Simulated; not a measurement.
# Al (210): what the settings of a slab run do, part 2 of 2

Aim: change the settings of a slab run of Al (210), some on purpose to poor values, and see what happens to convergence, surface energy and work function.

DFT PBE, scalar-relativistic, plane waves, PAW.

**7. Setting: k mesh 1×8×1**

File input.yaml:

```yaml
crystal:
  lattice:
    - [4.040622237, 0.0, 0.0]
    - [-2.0203111185, 4.5175529967, 0.0]
    - [0.0, 0.0, 25.8421271921]
  atoms:
    - { symbol: Al, position: [0.7, 0.4, 0.2902237863] }
    - { symbol: Al, position: [0.4, 0.8, 0.3251864886] }
    - { symbol: Al, position: [0.1, 0.2, 0.3601491909] }
    - { symbol: Al, position: [0.8, 0.6, 0.3951118932] }
    - { symbol: Al, position: [0.5, 0.0, 0.4300745954] }
    - { symbol: Al, position: [0.2, 0.4, 0.4650372977] }
    - { symbol: Al, position: [0.9, 0.8, 0.5] }
    - { symbol: Al, position: [0.6, 0.2, 0.5349627023] }
    - { symbol: Al, position: [0.3, 0.6, 0.5699254046] }
    - { symbol: Al, position: [0.0, 0.0, 0.6048881068] }
    - { symbol: Al, position: [0.7, 0.4, 0.6398508091] }
    - { symbol: Al, position: [0.4, 0.8, 0.6748135114] }
    - { symbol: Al, position: [0.1, 0.2, 0.7097762137] }
basis:
  ecutwfc: 420
kpoints:
  mp_grid: { grid: [1, 8, 1] }
hamiltonian:
  xc: pbe
scf:
  occupations: { method: gaussian, width: 0.1 }
output:
  forces: true
  stress: true
  eigenvalues: true
efield:
  axis: 3
  dipole_correction: true
  ramp_width: 0.04
```

Started as:

```sh
$ dft run input.yaml --threads 1 --pin off --max-ram 2560MiB --backend cpu --events-out ev --progress --plain --runs-dir out
```

The log of the run, cut to the lines that bear on the results:

```text
Warning: RAYON_NUM_THREADS=1 ignored (pool sized by the plan → 1); use --threads N
[...]
Pseudopotentials: kind: paw
Pseudopotential: Al, paw, valence charge 3, recommended cutoff 420 eV (normal), Al.paw
Functional definition: PBE
[...]
Crystal: 13 atoms, lattice volume = 471.715 Å³
Basis set: ecut = 420 eV, 9223 PW (Γ), exchange–correlation on 60×72×360 points (8 copies of the dense FFT grid, shifted against one another)
Bands: 33, of which v1, the nominal top of the filled ones, is band 20 counted from 1 (19 counted from 0)
Symmetry: 2 space group operations
k-points: 5 of 8 (time reversal used)
[...]
SCF iter   1: F=—  HF=-6971.364301 eV  |F-HF|=—  |Δ(HF+E_count)|=         —  Δρ=6.24e-3  dr2=7.96e-1  ethr=1.77e-3  p=0.000 e·Å  D=1.72e-14 V/Å  ΔV_dip=-0.00 eV  dr2_dipole=6.46e-6  V_vac-E_F(+/−)=3.51/3.51 eV  ⟨swp⟩=10.0  Hψ=1073  notcnv=0  defer=3
[...]
Fermi energy:    1.598482 eV
Dipole field:    D = 0.000005 V/Å  (p = 0.000014 e·Å, saw-weighted, corrected)
Work function:   Φ+ = 4.3073 eV   Φ− = 4.3075 eV
Levels:          The Fermi level and band energies are counted from a zero that moves with the ramp; work functions are not
[...]
--- Forces (eV/Å), atoms counted from 1 ---
  atom   1  Al     0.00000000    -0.15508677    -0.24786592
  atom   2  Al     0.00000000     0.12764375     0.29060550
  atom   3  Al     0.00000000    -0.05241413     0.66686053
  atom   4  Al     0.00000000     0.05104466    -0.19050137
  atom   5  Al     0.00000000    -0.07268208     0.18618260
  atom   6  Al     0.00000000    -0.01755793     0.12499896
  atom   7  Al     0.00000000     0.00002856     0.00001395
  atom   8  Al     0.00000000     0.01750494    -0.12501211
[...]
--- Stress (GPa, compression-positive) ---
        6.672039       0.000000       0.000000
        0.000000      -1.648481       0.314082
        0.000000       0.314082      -1.572647
  P = ⅓ Tr σ = 1.1503 GPa (11.503 kbar)
--- Band table (eV; the first three rows and the last of 5) ---
[...]
```

It took 7.2 s on 1 thread of AMD EPYC 7R43 (Zen 3), shared host; peak memory 0.54 GiB.

From the log: work function 4.31 eV.

**8. Setting: occupations methfessel-paxton 0.2 eV**

Changes to input.yaml since step 7:

```diff
@@ -22,3 +22,3 @@
 kpoints:
-  mp_grid: { grid: [1, 8, 1] }
+  mp_grid: { grid: [9, 8, 1] }
 hamiltonian:
@@ -26,3 +26,3 @@
 scf:
-  occupations: { method: gaussian, width: 0.1 }
+  occupations: { method: methfessel_paxton, width: 0.2 }
 output:
```

Started as:

```sh
$ dft run input.yaml --threads 1 --pin off --max-ram 2560MiB --backend cpu --events-out ev --progress --plain --runs-dir out
```

The log of the run, cut to the lines that bear on the results:

```text
[...]
SCF converged after 6 iterations
Stability not checked: this state was not tested for a lower state beside it, because cold or Methfessel-Paxton smearing, or corrected tetrahedra, fill the levels in a way that the test cannot read (fill_not_monotonic; see scf.lower_state_search)
Free energy (F): -6985.114303 eV
[...]
E sigma→0 (E₀):  -6985.111079 eV
Entropy (-TS):   -0.012894 eV (-0.992 meV/atom)
Fermi energy:    1.361727 eV
Dipole field:    D = 0.000006 V/Å  (p = 0.000014 e·Å, saw-weighted, corrected)
Work function:   Φ+ = 4.2125 eV   Φ− = 4.2126 eV
Levels:          The Fermi level and band energies are counted from a zero that moves with the ramp; work functions are not
[...]
--- Forces (eV/Å), atoms counted from 1 ---
  atom   1  Al     0.00318859    -0.04059812     0.30903916
  atom   2  Al    -0.00150949     0.06763013    -0.28827058
  atom   3  Al    -0.00223852    -0.01955008    -0.12277228
  atom   4  Al     0.00904624     0.03673190    -0.05388543
  atom   5  Al     0.00168130    -0.02912487    -0.03076206
  atom   6  Al     0.00655499    -0.05345110    -0.05693122
  atom   7  Al    -0.00000012    -0.00000458     0.00000113
  atom   8  Al    -0.00655520     0.05345938     0.05693299
[...]
--- Stress (GPa, compression-positive) ---
       -0.946662       0.265595      -0.024313
        0.265595      -1.345281      -0.009118
       -0.024313      -0.009118       0.219355
  P = ⅓ Tr σ = -0.6909 GPa (-6.909 kbar)
--- Band table (eV; the first three rows and the last of 37) ---
[...]
```

Run time: 44 s. Hardware: 1 thread of AMD EPYC 7R43 (Zen 3), shared host; peak memory 0.83 GiB.

This gives work function 4.21 eV.

**9. Try: field of 4.0 V/Å along c**

Changes to input.yaml since step 8:

```diff
@@ -26,3 +26,4 @@
 scf:
-  occupations: { method: methfessel_paxton, width: 0.2 }
+  occupations: { method: gaussian, width: 0.1 }
+  max_iter: 50
 output:
@@ -35 +36,2 @@
   ramp_width: 0.04
+  amplitude: 4.0
```

Started as:

```sh
$ dft run input.yaml --threads 1 --pin off --max-ram 2560MiB --backend cpu --events-out ev --progress --plain --runs-dir out
```

The log of the run, cut to the lines that bear on the results:

```text
[...]
SCF converged after 12 iterations
Free energy (F): -6996.228171 eV
[...]
E sigma→0 (E₀):  -6996.208991 eV
Entropy (-TS):   -0.038359 eV (-2.951 meV/atom)
Fermi energy:    0.476551 eV
Dipole field:    D = 2.151231 V/Å  (p = 5.607962 e·Å, saw-weighted, corrected)
Work function:   not extracted (applied field tilts the vacuum); planar V_es + V_field profile in the machine report
Levels:          The Fermi level and band energies are counted from a zero that moves with the ramp; work functions are not
Vacuum region:   at the solve's end the planar-averaged density reaches 4.62e-3 e/Å³ inside the ramp window [0.9413, 0.1700] (bound 1e-5 e/Å³)
[...]
--- Forces (eV/Å), atoms counted from 1 ---
  atom   1  Al     0.00101256    -0.08082066    -0.07260849
  atom   2  Al    -0.00109895     0.10941646    -0.25751042
  atom   3  Al    -0.00054563    -0.04592349    -0.15626148
  atom   4  Al     0.00960703     0.07379204    -0.09106416
  atom   5  Al     0.00421095    -0.07333877     0.00873658
  atom   6  Al     0.00379584    -0.01889177    -0.05208990
  atom   7  Al    -0.00146154    -0.00079259    -0.02101049
  atom   8  Al    -0.00118338     0.06660398    -0.00673266
[...]
--- Stress (GPa, compression-positive) ---
        2.597315       0.228375      -0.022979
        0.228375       2.202142       0.042538
       -0.022979       0.042538       3.595127
  P = ⅓ Tr σ = 2.7982 GPa (27.982 kbar)
--- Band table (eV; the first three rows and the last of 37) ---
[...]
```

Run time: 1.7 min. Hardware: 1 thread of AMD EPYC 7R43 (Zen 3), shared host; peak memory 0.81 GiB.

**10. Setting: functional PBEsol**

Changes to input.yaml since step 9:

```diff
@@ -24,6 +24,5 @@
 hamiltonian:
-  xc: pbe
+  xc: pbesol
 scf:
   occupations: { method: gaussian, width: 0.1 }
-  max_iter: 50
 output:
@@ -32,2 +31,6 @@
   eigenvalues: true
+  write_density: true
+  write_potential: true
+  elf: true
+  volumetric_format: npy
 efield:
@@ -36,2 +39 @@
   ramp_width: 0.04
-  amplitude: 4.0
```

Started as:

```sh
$ dft run input.yaml --threads 1 --pin off --max-ram 2560MiB --backend cpu --events-out ev --progress --plain --runs-dir out
```

The log of the run, cut to the lines that bear on the results:

```text
Warning: crystal.symmetry: narrowed to the stabiliser of the k-point mesh — unitary ops 2 → 1; excluded 1 operation that carries a point of the 9×8×1 mesh (shift [0, 0, 0]) off the mesh (the run samples exactly the mesh kpoints.mp_grid names, as under crystal.symmetry.detect: false, and [...]
Warning: RAYON_NUM_THREADS=1 ignored (pool sized by the plan → 1); use --threads N
[...]
[... 2 set-up lines as earlier in the session ...]
Functional definition: PBEsol
[...]
Crystal: 13 atoms, lattice volume = 471.715 Å³
Basis set: ecut = 420 eV, 9223 PW (Γ), exchange–correlation on 60×72×360 points (8 copies of the dense FFT grid, shifted against one another)
Bands: 33, of which v1, the nominal top of the filled ones, is band 20 counted from 1 (19 counted from 0)
[... 1 set-up line as earlier in the session ...]
k-points: 37 of 72 (time reversal used)
[...]
SCF iter   1: F=—  HF=-6816.309722 eV  |F-HF|=—  |Δ(HF+E_count)|=         —  Δρ=1.08e-3  dr2=7.06e-2  ethr=1.77e-3  p=0.000 e·Å  D=1.72e-14 V/Å  ΔV_dip=-0.00 eV  dr2_dipole=4.63e-8  V_vac-E_F(+/−)=4.08/4.08 eV  ⟨swp⟩=10.5  Hψ=8069  notcnv=0  defer=3
[...]
WARN: The output density's exchange-correlation potential varies sharply where the density is thin. Do not read a vacuum level from v_tot or v_xc, or from such a field of the output density. On a cell that repeats whose density bears no net charge and no dipole along the vacuum's axis use [...]
SCF converged after 6 iterations
Free energy (F): -6816.309915 eV
[...]
E sigma→0 (E₀):  -6816.292212 eV
Entropy (-TS):   -0.035406 eV (-2.724 meV/atom)
Fermi energy:    1.318603 eV
Dipole field:    D = 0.000004 V/Å  (p = 0.000009 e·Å, saw-weighted, corrected)
Work function:   Φ+ = 4.2430 eV   Φ− = 4.2431 eV
Levels:          The Fermi level and band energies are counted from a zero that moves with the ramp; work functions are not
[...]
--- Forces (eV/Å), atoms counted from 1 ---
  atom   1  Al     0.00388240    -0.04020946     0.41485599
  atom   2  Al    -0.00147919     0.06337966    -0.23027275
  atom   3  Al    -0.00346025    -0.01472211    -0.10905057
  atom   4  Al     0.01193518     0.03384233    -0.04950204
  atom   5  Al     0.00468284    -0.03404522    -0.03122608
  atom   6  Al     0.00270835    -0.04888219    -0.05769139
  atom   7  Al    -0.00000047    -0.00000243     0.00000083
  atom   8  Al    -0.00270804     0.04888677     0.05769271
[...]
--- Stress (GPa, compression-positive) ---
       -1.641512       0.245097      -0.030606
        0.245097      -2.025622      -0.000809
       -0.030606      -0.000809      -0.388952
  P = ⅓ Tr σ = -1.3520 GPa (-13.520 kbar)
--- Band table (eV; the first three rows and the last of 37) ---
[...]
```

It took 65 s on 1 thread of AMD EPYC 7R43 (Zen 3), shared host; peak memory 0.83 GiB.

From the log: work function 4.24 eV.

**11. All changes side by side**

What follows sums up all 2 parts.

| change | outcome | SCF cycles | time | ΔE (meV/atom) | Δγ (J/m²) | Δφ, top face (eV) | largest force (eV/Å) |
| --- | --- | --- | --- | --- | --- | --- | --- |
| base run | converged | 6 | 74 s | 0 | 0 | 0 | 0.316 |
| field of 1.5 V/Å along c | converged with warnings | 11 | 2 min | -120.0 |  |  | 0.305 |
| dipole correction along a | refused | 0 | 0.74 s |  |  |  |  |
| occupations fermi-dirac 0.025 eV | converged | 6 | 53 s | -0.1 | 0.000 | -0.01 | 0.324 |
| occupations cold 0.2 eV | converged | 6 | 62 s | -0.2 | -0.001 | 0.00 | 0.304 |
| field of 0.1 V/Å along c | converged | 8 | 99 s | -0.5 |  |  | 0.317 |
| k mesh 1×8×1 | converged | 9 | 7.2 s | +1071.7 | +6.114 | +0.10 | 0.669 |
| occupations methfessel-paxton 0.2 eV | converged | 6 | 44 s | 0.0 | 0.000 | 0.00 | 0.312 |
| field of 4.0 V/Å along c | converged with warnings | 12 | 1.7 min | -853.7 |  |  | 0.518 |
| functional PBEsol | converged | 6 | 65 s |  |  | +0.03 | 0.417 |

**Reading.** Changes count from the base run, and γ keeps the base's bulk energy; total energies of different functionals are not compared. No result came from: dipole correction along a. The surface energy moves most with k mesh 1×8×1 (+6.114 J/m²). The work function is most disturbed by k mesh 1×8×1 (+0.10 eV). Runs at poor settings converge too, but their values are no properties of the surface.
